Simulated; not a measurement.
# Zr: response to strain

Aim: deform Zr (equal xx and yy strain of -2 %) and compute stress, forces and field gradients with LAPW, PAW and all-electron datasets made for the crystal.

Computed with an electronic-structure code (DFT PBEsol, scalar-relativistic, unless a step's input says otherwise).

## Step 1: The system as given

The structure is hexagonal, space group P6_3/mmc (No. 194). The conventional cell has a = 3.232 Å, b = 3.232 Å, c = 5.147 Å, α = 90.00°, β = 90.00°, γ = 120.00°. Around Zr (site symmetry -6m2) lie 12 Zr at 3.18 to 3.23 Å.

As a file:

```cif
data_structure
_symmetry_space_group_name_H-M 'P 1'
_symmetry_Int_Tables_number 1
_cell_length_a 3.2320
_cell_length_b 3.2320
_cell_length_c 5.1470
_cell_angle_alpha 90.000
_cell_angle_beta 90.000
_cell_angle_gamma 120.000
_cell_volume 46.56
loop_
_atom_site_label
_atom_site_type_symbol
_atom_site_fract_x
_atom_site_fract_y
_atom_site_fract_z
_atom_site_occupancy
Zr1 Zr 0.33333 0.66667 0.25000 1
Zr2 Zr 0.66667 0.33333 0.75000 1
```

Atoms are numbered in the order of the input: Zr1, Zr2.

## Step 2: The deformed structure

Space group P6_3/mmc before, P6_3/mmc after.

## Step 3: LAPW, all electrons

File input.yaml:

```yaml
crystal:
  lattice:
    - [3.167358258, 0.0, 0.0]
    - [-1.583679129, 2.7430127143, 0.0]
    - [0.0, 0.0, 5.147]
  atoms:
    - { symbol: Zr, position: [0.3333333333, 0.6666666667, 0.25] }
    - { symbol: Zr, position: [0.6666666667, 0.3333333333, 0.75] }
kpoints:
  mp_grid: { grid: [13, 13, 7] }
  band_path:
    path:
      - [0.0, 0.0, 0.0]
      - [0.5, 0.0, 0.0]
      - [0.3333333333, 0.3333333333, 0.0]
      - [0.0, 0.0, 0.0]
      - [0.0, 0.0, 0.5]
      - [0.5, 0.0, 0.5]
      - [0.3333333333, 0.3333333333, 0.5]
      - [0.0, 0.0, 0.5]
      - [0.5, 0.0, 0.5]
    npoints: 5
scf:
  occupations: { method: fermi_dirac, width: 0.08 }
hamiltonian:
  xc: pbesol
  pseudopotentials: { kind: all_electron, lapw: { basis_error: 0.001 } }
output:
  forces: true
  stress: true
  eigenvalues: true
```

Run with:

```console
$ dft run input.yaml --threads 1 --pin off --max-ram 3072MiB --backend cpu --events-out ev --progress --plain --runs-dir out
```

What it wrote:

```text
LAPW: plane waves up to 6.802 Å⁻¹, error target 1.0e-3 eV per atom; small_component_spin mean_spin; Zr in spheres of 1.579 Å, 22 of its electrons in bands, Dirac shells []
Engine: dft
Pseudopotentials: kind: all_electron
Pseudopotential: Zr, LAPW, valence charge 22, Koelling and Harmon's equation, gaussian nucleus
Functional definition: PBEsol
  exchange = pbesol_x
  correlation = pbesol_c
Crystal: 2 atoms, lattice volume = 44.718 Å³
Basis set: ecut = 176.29294334278518 eV, 245 PW (Γ), exchange–correlation at level 2
Bands: 27, of which v1, the nominal top of the filled ones, is band 22 counted from 1 (21 counted from 0)
Symmetry: 24 space group operations
Space group: P63/mmc (ITA 194), of the structure as read, at distance tolerance 3.5e-5 Å
k-points: 84 of 1183
Non-local potential: Zr, projectors of the file, none
Initial density: superposition of atomic densities (chi_scale 0.1, normalization cell)
Initial wavefunctions: plane waves of lowest kinetic energy (no species holds an atomic orbital)
Functional: x = pbesol(κ = 0.804, μ = 0.12345679012345678), c = pbesol(β = 0.046)
iter 1 solved again at ethr=3.12e-4 eV; its pass at ethr=1.00e-1 eV (dr2=1.37e-1 eV) is discarded
SCF iter   1: F=—  HF=-195744.062118 eV  |F-HF|=—  |Δ(HF+E_count)|=         —  Δρ=1.85e-2  dr2=1.39e-1  ethr=3.12e-4  ⟨swp⟩=2.7  Hψ=15159  notcnv=0
preconditioner: auto → Kerker (q_TF=auto, 2.721 Å⁻¹)  [metal: Δε(μ)=0.008 eV  Ē_g=3.915 eV  σ=0.080 eV  W_gap=0.03  n_scr=22 (ndim 8)  ℏωp=15.7 eV  f_vac=0.000  D(μ)=1.88/eV (n_scr^D=22)]
SCF iter   2: F=—  HF=-195743.893541 eV  |F-HF|=—  |Δ(HF+E_count)|=   1.69e-1  Δρ=1.07e-2  dr2=5.32e-2  ethr=3.12e-4  ⟨swp⟩=2.0  Hψ=7287  notcnv=0
SCF iter   3: F=—  HF=-195743.879771 eV  |F-HF|=—  |Δ(HF+E_count)|=   1.38e-2  Δρ=5.65e-3  dr2=1.63e-2  ethr=1.21e-4  ⟨swp⟩=2.0  Hψ=7063  notcnv=0
iter 4 solved again at ethr=3.20e-6 eV; its pass at ethr=3.71e-5 eV (dr2=1.41e-3 eV) is discarded
SCF iter   4: F=—  HF=-195743.877343 eV  |F-HF|=—  |Δ(HF+E_count)|=         —  Δρ=1.56e-3  dr2=1.41e-3  ethr=3.20e-6  ⟨swp⟩=2.0  Hψ=11775  notcnv=0
the basis was enlarged: its passes take 615.4 KiB over the memory plan, 1 of 1 planned eigensolver slots
SCF iter   5: F=—  HF=-195743.877123 eV  |F-HF|=—  |Δ(HF+E_count)|=   2.20e-4  Δρ=4.05e-4  dr2=9.04e-5  ethr=3.20e-6  ⟨swp⟩=2.0  Hψ=7065  notcnv=0
SCF iter   6: F=—  HF=-195743.877125 eV  |F-HF|=—  |Δ(HF+E_count)|=   2.33e-6  Δρ=1.52e-4  dr2=1.35e-5  ethr=2.05e-7  ⟨swp⟩=2.0  Hψ=7065  notcnv=0
SCF iter   7: F=—  HF=-195743.877125 eV  |F-HF|=—  |Δ(HF+E_count)|=   8.66e-7  Δρ=1.99e-5  dr2=2.54e-7  ethr=3.07e-8  ⟨swp⟩=2.0  Hψ=7065  notcnv=0
SCF iter   8: F=-195743.877124 eV  HF=-195743.877124 eV  |F-HF|=7.89e-9  |Δ(HF+E_count)|=   2.69e-8  Δρ=7.52e-6  dr2=2.55e-8  ethr=5.78e-10  ⟨swp⟩=2.1  Hψ=7071  notcnv=0
SCF 1 converged in 8 iterations: F = -195743.877124 eV  dr2 = 2.55e-8
NSCF: frozen V_eff on 41 k-points
SCF converged after 8 iterations
Free energy (F): -195743.877124 eV
Harris-Foulkes:  -195743.877124 eV  (|F-HF|=7.89e-9)
Internal energy: -195743.832156 eV  (E = F + TS)
E sigma→0 (E₀):  -195743.854640 eV
Entropy (-TS):   -0.044968 eV (-22.484 meV/atom)
Fermi energy:    16.358780 eV
--- Per-component energies (eV) ---
  E_band       = -3177.652409
  E_kinetic    = 202168.403720
  E_xc         = -6110.482503
  E_electrostatic = -391801.753373  (all electrons and nuclei)
  E_smearing   = -0.044968  (= −TS)
  E_closure    = 0.000000  (closes the sum)
  E_atoms      = -195728.168184  (free atoms, spherical and without spin; not in F)
  Σ components = -195743.877124   (vs F -195743.877124, Δ=0.00e0)
  Basis errors (estimates in eV, not in F): energy 1.7e-4 per atom: plane waves 1.3e-4 (6.4e-5 summed), levels above the bands 2.0e-15, relativity 1.7e-8, radial functions 4.5e-5, core shells 7.4e-7; eigenvalues (radial functions only) 1.0e-6; not estimated: angular momenta, meshes, grids; target (lapw.basis_error) 1.0e-3; muffin-tin radii Zr 1.579 Å
--- Forces (eV/Å), atoms counted from 1 ---
  atom   1  Zr     0.00000000     0.00000000     0.00000000
  atom   2  Zr     0.00000000     0.00000000     0.00000000
  max |Σ_I F_I| component: 1.11e-16 eV/Å
--- Stress (GPa, compression-positive) ---
        0.701350      -0.000000       0.000000
       -0.000000       0.701350       0.000000
        0.000000       0.000000      -0.069811
  P = ⅓ Tr σ = 0.4443 GPa (4.443 kbar)
--- Band table (eV; the first three rows and the last of 84) ---
  k-point 0: bands = ["-152.1777", "-152.1777", "-152.1777", "-152.1777", "-152.1741", "-152.1741", "-152.1552", "-152.1552", "-152.1552", "-152.1552", "-32.2590", "-32.0875", "-10.8693", "-9.8759", "-9.8759", "-9.7561", "-9.7304", "-9.7304", "10.6445", "13.2240", "17.2308", "17.2776", "17.2776", "17.5625", "17.9643", "17.9643", "18.7369"]
  k-point 1: bands = ["-152.1777", "-152.1777", "-152.1777", "-152.1777", "-152.1741", "-152.1741", "-152.1552", "-152.1552", "-152.1552", "-152.1552", "-32.2507", "-32.0962", "-10.8179", "-9.8688", "-9.8688", "-9.8155", "-9.7377", "-9.7377", "10.8183", "13.2134", "17.1027", "17.2055", "17.2055", "17.2497", "17.8456", "17.8456", "18.9797"]
  k-point 2: bands = ["-152.1777", "-152.1777", "-152.1777", "-152.1777", "-152.1741", "-152.1741", "-152.1552", "-152.1552", "-152.1552", "-152.1552", "-32.2273", "-32.1203", "-10.6719", "-9.9791", "-9.8488", "-9.8488", "-9.7581", "-9.7581", "11.3064", "13.0964", "16.6486", "16.7809", "17.1189", "17.1189", "17.5785", "17.5785", "19.5474"]
  k-point 83: bands = ["-152.1777", "-152.1777", "-152.1777", "-152.1777", "-152.1741", "-152.1741", "-152.1552", "-152.1552", "-152.1552", "-152.1552", "-32.0533", "-32.0496", "-10.6264", "-10.6201", "-10.3958", "-10.3257", "-9.9571", "-9.9392", "14.5989", "14.6857", "15.2782", "15.2842", "16.3371", "16.4509", "18.2275", "18.7050", "21.0115"]
```

Wall time 13 s (1 thread of Intel Xeon Platinum 8488C (Sapphire Rapids), shared host); peak memory 0.41 GiB.

Result: pressure 0.44 GPa; no gap.

## Step 4: PAW with frozen cores

File input.yaml:

```yaml
crystal:
  lattice:
    - [3.167358258, 0.0, 0.0]
    - [-1.583679129, 2.7430127143, 0.0]
    - [0.0, 0.0, 5.147]
  atoms:
    - { symbol: Zr, position: [0.3333333333, 0.6666666667, 0.25] }
    - { symbol: Zr, position: [0.6666666667, 0.3333333333, 0.75] }
kpoints:
  mp_grid: { grid: [13, 13, 7] }
scf:
  occupations: { method: fermi_dirac, width: 0.08 }
hamiltonian:
  xc: pbesol
  pseudopotentials: { kind: paw }
output:
  forces: true
  stress: true
  eigenvalues: true
  efg: { contact_densities: true }
  write_density: true
  write_potential: true
  elf: true
  volumetric_format: npy
```

Run with:

```console
$ dft run input.yaml --threads 1 --pin off --max-ram 3072MiB --backend cpu --events-out ev --progress --plain --runs-dir out
```

What it wrote:

```text
Zr: output.efg is read without spin–orbit coupling, which moves field gradients at and beside such atoms by some per cent and up to a factor of two; PAW files take it under magnetization.noncollinear and magnetization.spin_orbit
[... 1 set-up line as earlier in the session ...]
Pseudopotentials: kind: paw
Pseudopotential: Zr, paw, valence charge 12, recommended cutoff 420 eV (normal)
[... 3 set-up lines as earlier in the session ...]
Crystal: 2 atoms, lattice volume = 44.718 Å³
Basis set: ecut = 420 eV, 881 PW (Γ), exchange–correlation on 48×48×72 points (8 copies of the dense FFT grid, shifted against one another)
Bands: 16, of which v1, the nominal top of the filled ones, is band 12 counted from 1 (11 counted from 0)
[... 2 set-up lines as earlier in the session ...]
k-points: 84 of 1183
Non-local potential: Zr, projectors of the file, l = 0: 3, l = 1: 2, l = 2: 2, l = 3: 2
PAW form: soft (Blöchl's): semilocal exchange-correlation on the pseudo side does not see the compensation charge
PAW frozen core: Zr, regenerated for the run's functional, and the local potential with it (the file was generated under x = pbe(κ = 0.804, μ = 0.2195149727645171), c = pbe(β = 0.06672455060314922))
PAW one-centre angular grid: Zr, 590 points (default); XC on 64 Gauss nodes
Initial density: superposition of atomic densities (neutral atoms: chi_scale 0, normalization atom), corrected by the library's trained network
Initial wavefunctions: pseudopotential atomic-orbital guess
[... 1 set-up line as earlier in the session ...]
SCF iter   1: F=—  HF=-8257.292590 eV  |F-HF|=—  |Δ(HF+E_count)|=         —  Δρ=3.29e-3  dr2=1.80e-3  ethr=1.77e-3  ⟨swp⟩=4.8  Hψ=5729  notcnv=0
preconditioner: auto → Kerker (q_TF=auto, 2.459 Å⁻¹)  [metal: Δε(μ)=0.018 eV  Ē_g=3.258 eV  σ=0.080 eV  W_gap=0.06  n_scr=10 (ndim 8)  ℏωp=15.7 eV  f_vac=0.000  D(μ)=2.08/eV (n_scr^D=22)]
SCF iter   2: F=—  HF=-8257.291538 eV  |F-HF|=—  |Δ(HF+E_count)|=   1.05e-3  Δρ=1.91e-3  dr2=5.72e-4  ethr=7.51e-6  ⟨swp⟩=2.7  Hψ=2918  notcnv=0
SCF iter   3: F=—  HF=-8257.291668 eV  |F-HF|=—  |Δ(HF+E_count)|=   1.31e-4  Δρ=1.97e-4  dr2=1.43e-5  ethr=2.38e-6  ⟨swp⟩=2.3  Hψ=1669  notcnv=0
SCF iter   4: F=—  HF=-8257.291663 eV  |F-HF|=—  |Δ(HF+E_count)|=   5.76e-6  Δρ=8.07e-5  dr2=1.84e-6  ethr=5.96e-8  ⟨swp⟩=2.8  Hψ=2312  notcnv=0
iter 5 did not close the SCF: its close was put off for the readings that it lacked (scf_convergence_deferred on its scf_iter line)
SCF iter   5: F=-8257.291662 eV  HF=-8257.291662 eV  |F-HF|=1.30e-8  |Δ(HF+E_count)|=   3.79e-7  Δρ=1.07e-5  dr2=3.88e-8  ethr=7.68e-9  ⟨swp⟩=2.1  Hψ=2204  notcnv=0
SCF iter   6: F=-8257.291662 eV  HF=-8257.291662 eV  |F-HF|=1.68e-9  |Δ(HF+E_count)|=   8.54e-9  Δρ=3.42e-6  dr2=2.98e-9  ethr=1.62e-10  ⟨swp⟩=5.0  Hψ=7410  notcnv=0
SCF 1 converged in 6 iterations: F = -8257.291662 eV  dr2 = 2.98e-9
SCF converged after 6 iterations
Free energy (F): -8257.291662 eV
Harris-Foulkes:  -8257.291662 eV  (|F-HF|=1.68e-9)
Internal energy: -8257.246689 eV  (E = F + TS)
E sigma→0 (E₀):  -8257.269176 eV
Entropy (-TS):   -0.044973 eV (-22.486 meV/atom)
Fermi energy:    14.517725 eV
--- Per-component energies (eV) ---
  E_band       = -178.491015
  E_kinetic    = 667.166579
  E_local      = -1218.436808  (includes V_loc(G=0)·N_el)
  E_nonlocal   = 164.827921
  E_hartree    = 376.345044
  E_xc         = -321.053743
  E_vxc        = -380.878120  (∫ρ·V_xc dr)
  E_paw        = -5800.649312  (= ΣΔE_a)
  E_vpaw       = -163.859367  (= ΣTr[D̂ρ^β])
  E_aug_tail   = 0.000048  (compensation charges beyond the density's cutoff)
  E_ewald      = -2125.777861
  E_core_change = 0.331441  (= ΣΔE_core)
  E_smearing   = -0.044973  (= −TS)
  E_closure    = 0.000000  (closes the sum)
  Σ components = -8257.291662   (vs F -8257.291662, Δ=0.00e0)
--- Forces (eV/Å), atoms counted from 1 ---
  atom   1  Zr     0.00000000     0.00000000     0.00000000
  atom   2  Zr     0.00000000    -0.00000000     0.00000000
  max |Σ_I F_I| component: 6.94e-18 eV/Å
--- Stress (GPa, compression-positive) ---
        0.673925       0.000000       0.000000
        0.000000       0.673925       0.000000
        0.000000       0.000000      -0.094145
  P = ⅓ Tr σ = 0.4179 GPa (4.179 kbar)
--- PAW observables at the nuclei: V_zz in 10²¹ V/m², potentials from the cell's mean, atoms counted from 1 ---
  atom   1  Zr V_zz =    +3.365763   η = 0.0000   by run symmetry: allowed
            electrostatic potential = -5929.112599 V   contact ρ = 489731.756716 e/Å³
  atom   2  Zr V_zz =    +3.365763   η = 0.0000   by run symmetry: allowed
            electrostatic potential = -5929.112599 V   contact ρ = 489731.756716 e/Å³
--- Band table (eV; the first three rows and the last of 84) ---
  k-point 0: bands = ["-34.1012", "-33.9297", "-12.7111", "-11.7175", "-11.7175", "-11.5980", "-11.5720", "-11.5720", "8.8036", "11.3825", "15.3897", "15.4367", "15.4367", "15.7216", "16.1232", "16.1232"]
  k-point 1: bands = ["-34.0929", "-33.9384", "-12.6597", "-11.7103", "-11.7103", "-11.6574", "-11.5793", "-11.5793", "8.9774", "11.3720", "15.2616", "15.3645", "15.3645", "15.4089", "16.0046", "16.0046"]
  k-point 2: bands = ["-34.0694", "-33.9625", "-12.5137", "-11.8210", "-11.6903", "-11.6903", "-11.5996", "-11.5996", "9.4656", "11.2552", "14.8077", "14.9398", "15.2780", "15.2780", "15.7375", "15.7375"]
  k-point 83: bands = ["-33.8955", "-33.8919", "-12.4680", "-12.4617", "-12.2373", "-12.1673", "-11.7989", "-11.7810", "12.7577", "12.8445", "13.4371", "13.4431", "14.4961", "14.6099", "16.3864", "16.8639"]
```

It took 4.3 s on 1 thread of Intel Xeon Platinum 8488C (Sapphire Rapids), shared host; peak memory 0.44 GiB.

This run gives: pressure 0.42 GPa; no gap; Vzz Zr1 3.37 (η = 0.00) (10²¹ V/m²).

Density in a lattice plane of the grid's cell (edges 3.17 and 5.15 Å, at 0.333 of the third edge), which holds Zr.

Values in e/Å³, 12 rows by 8 columns:
```
0.19 0.16 0.17 0.23 0.58 1.15 1.00 0.41
0.33 0.18 0.20 0.54 2.34 3.80 3.58 1.54
0.45 0.19 0.22 0.84 3.51 3.40 3.97 2.49
0.33 0.18 0.20 0.54 2.34 3.80 3.58 1.54
0.19 0.16 0.17 0.23 0.58 1.15 1.00 0.41
0.16 0.16 0.16 0.17 0.20 0.24 0.23 0.19
0.19 0.23 0.22 0.19 0.18 0.19 0.19 0.18
0.33 0.55 0.51 0.29 0.21 0.20 0.20 0.22
0.45 0.86 0.79 0.39 0.23 0.21 0.21 0.24
0.33 0.55 0.51 0.29 0.21 0.20 0.20 0.22
0.19 0.23 0.22 0.19 0.18 0.19 0.19 0.18
0.16 0.16 0.16 0.17 0.20 0.24 0.23 0.19
```
Columns run along the first of these edges and rows up along the second, over one cell in 8 and 12 even steps from the bottom left corner. Atoms in the plane (fractional): Zr at (0.67, 0.75).

ELF in the same plane.

Values, 12 rows by 8 columns:
```
0.18 0.41 0.33 0.15 0.33 0.60 0.54 0.22
0.18 0.26 0.21 0.31 0.77 0.70 0.76 0.68
0.26 0.21 0.18 0.49 0.79 0.17 0.43 0.79
0.18 0.26 0.21 0.31 0.77 0.70 0.76 0.68
0.18 0.41 0.33 0.15 0.33 0.60 0.54 0.22
0.29 0.34 0.33 0.26 0.23 0.24 0.24 0.23
0.18 0.16 0.16 0.22 0.43 0.60 0.57 0.35
0.18 0.32 0.29 0.19 0.36 0.65 0.60 0.25
0.26 0.50 0.44 0.23 0.32 0.63 0.56 0.22
0.18 0.32 0.29 0.19 0.36 0.65 0.60 0.25
0.18 0.16 0.16 0.22 0.43 0.60 0.57 0.35
0.29 0.34 0.33 0.26 0.23 0.24 0.24 0.23
```
Columns run along the first of these edges and rows up along the second, over one cell in 8 and 12 even steps from the bottom left corner. Atoms in the plane (fractional): Zr at (0.67, 0.75).

Both are smooth fields of the valence electrons: close to the nuclei they are not physical.

Maxima of ELF outside the ion cores: 0.73 between the atoms, 2.2 Å from Zr.

(Continued in part 2 of 2.)
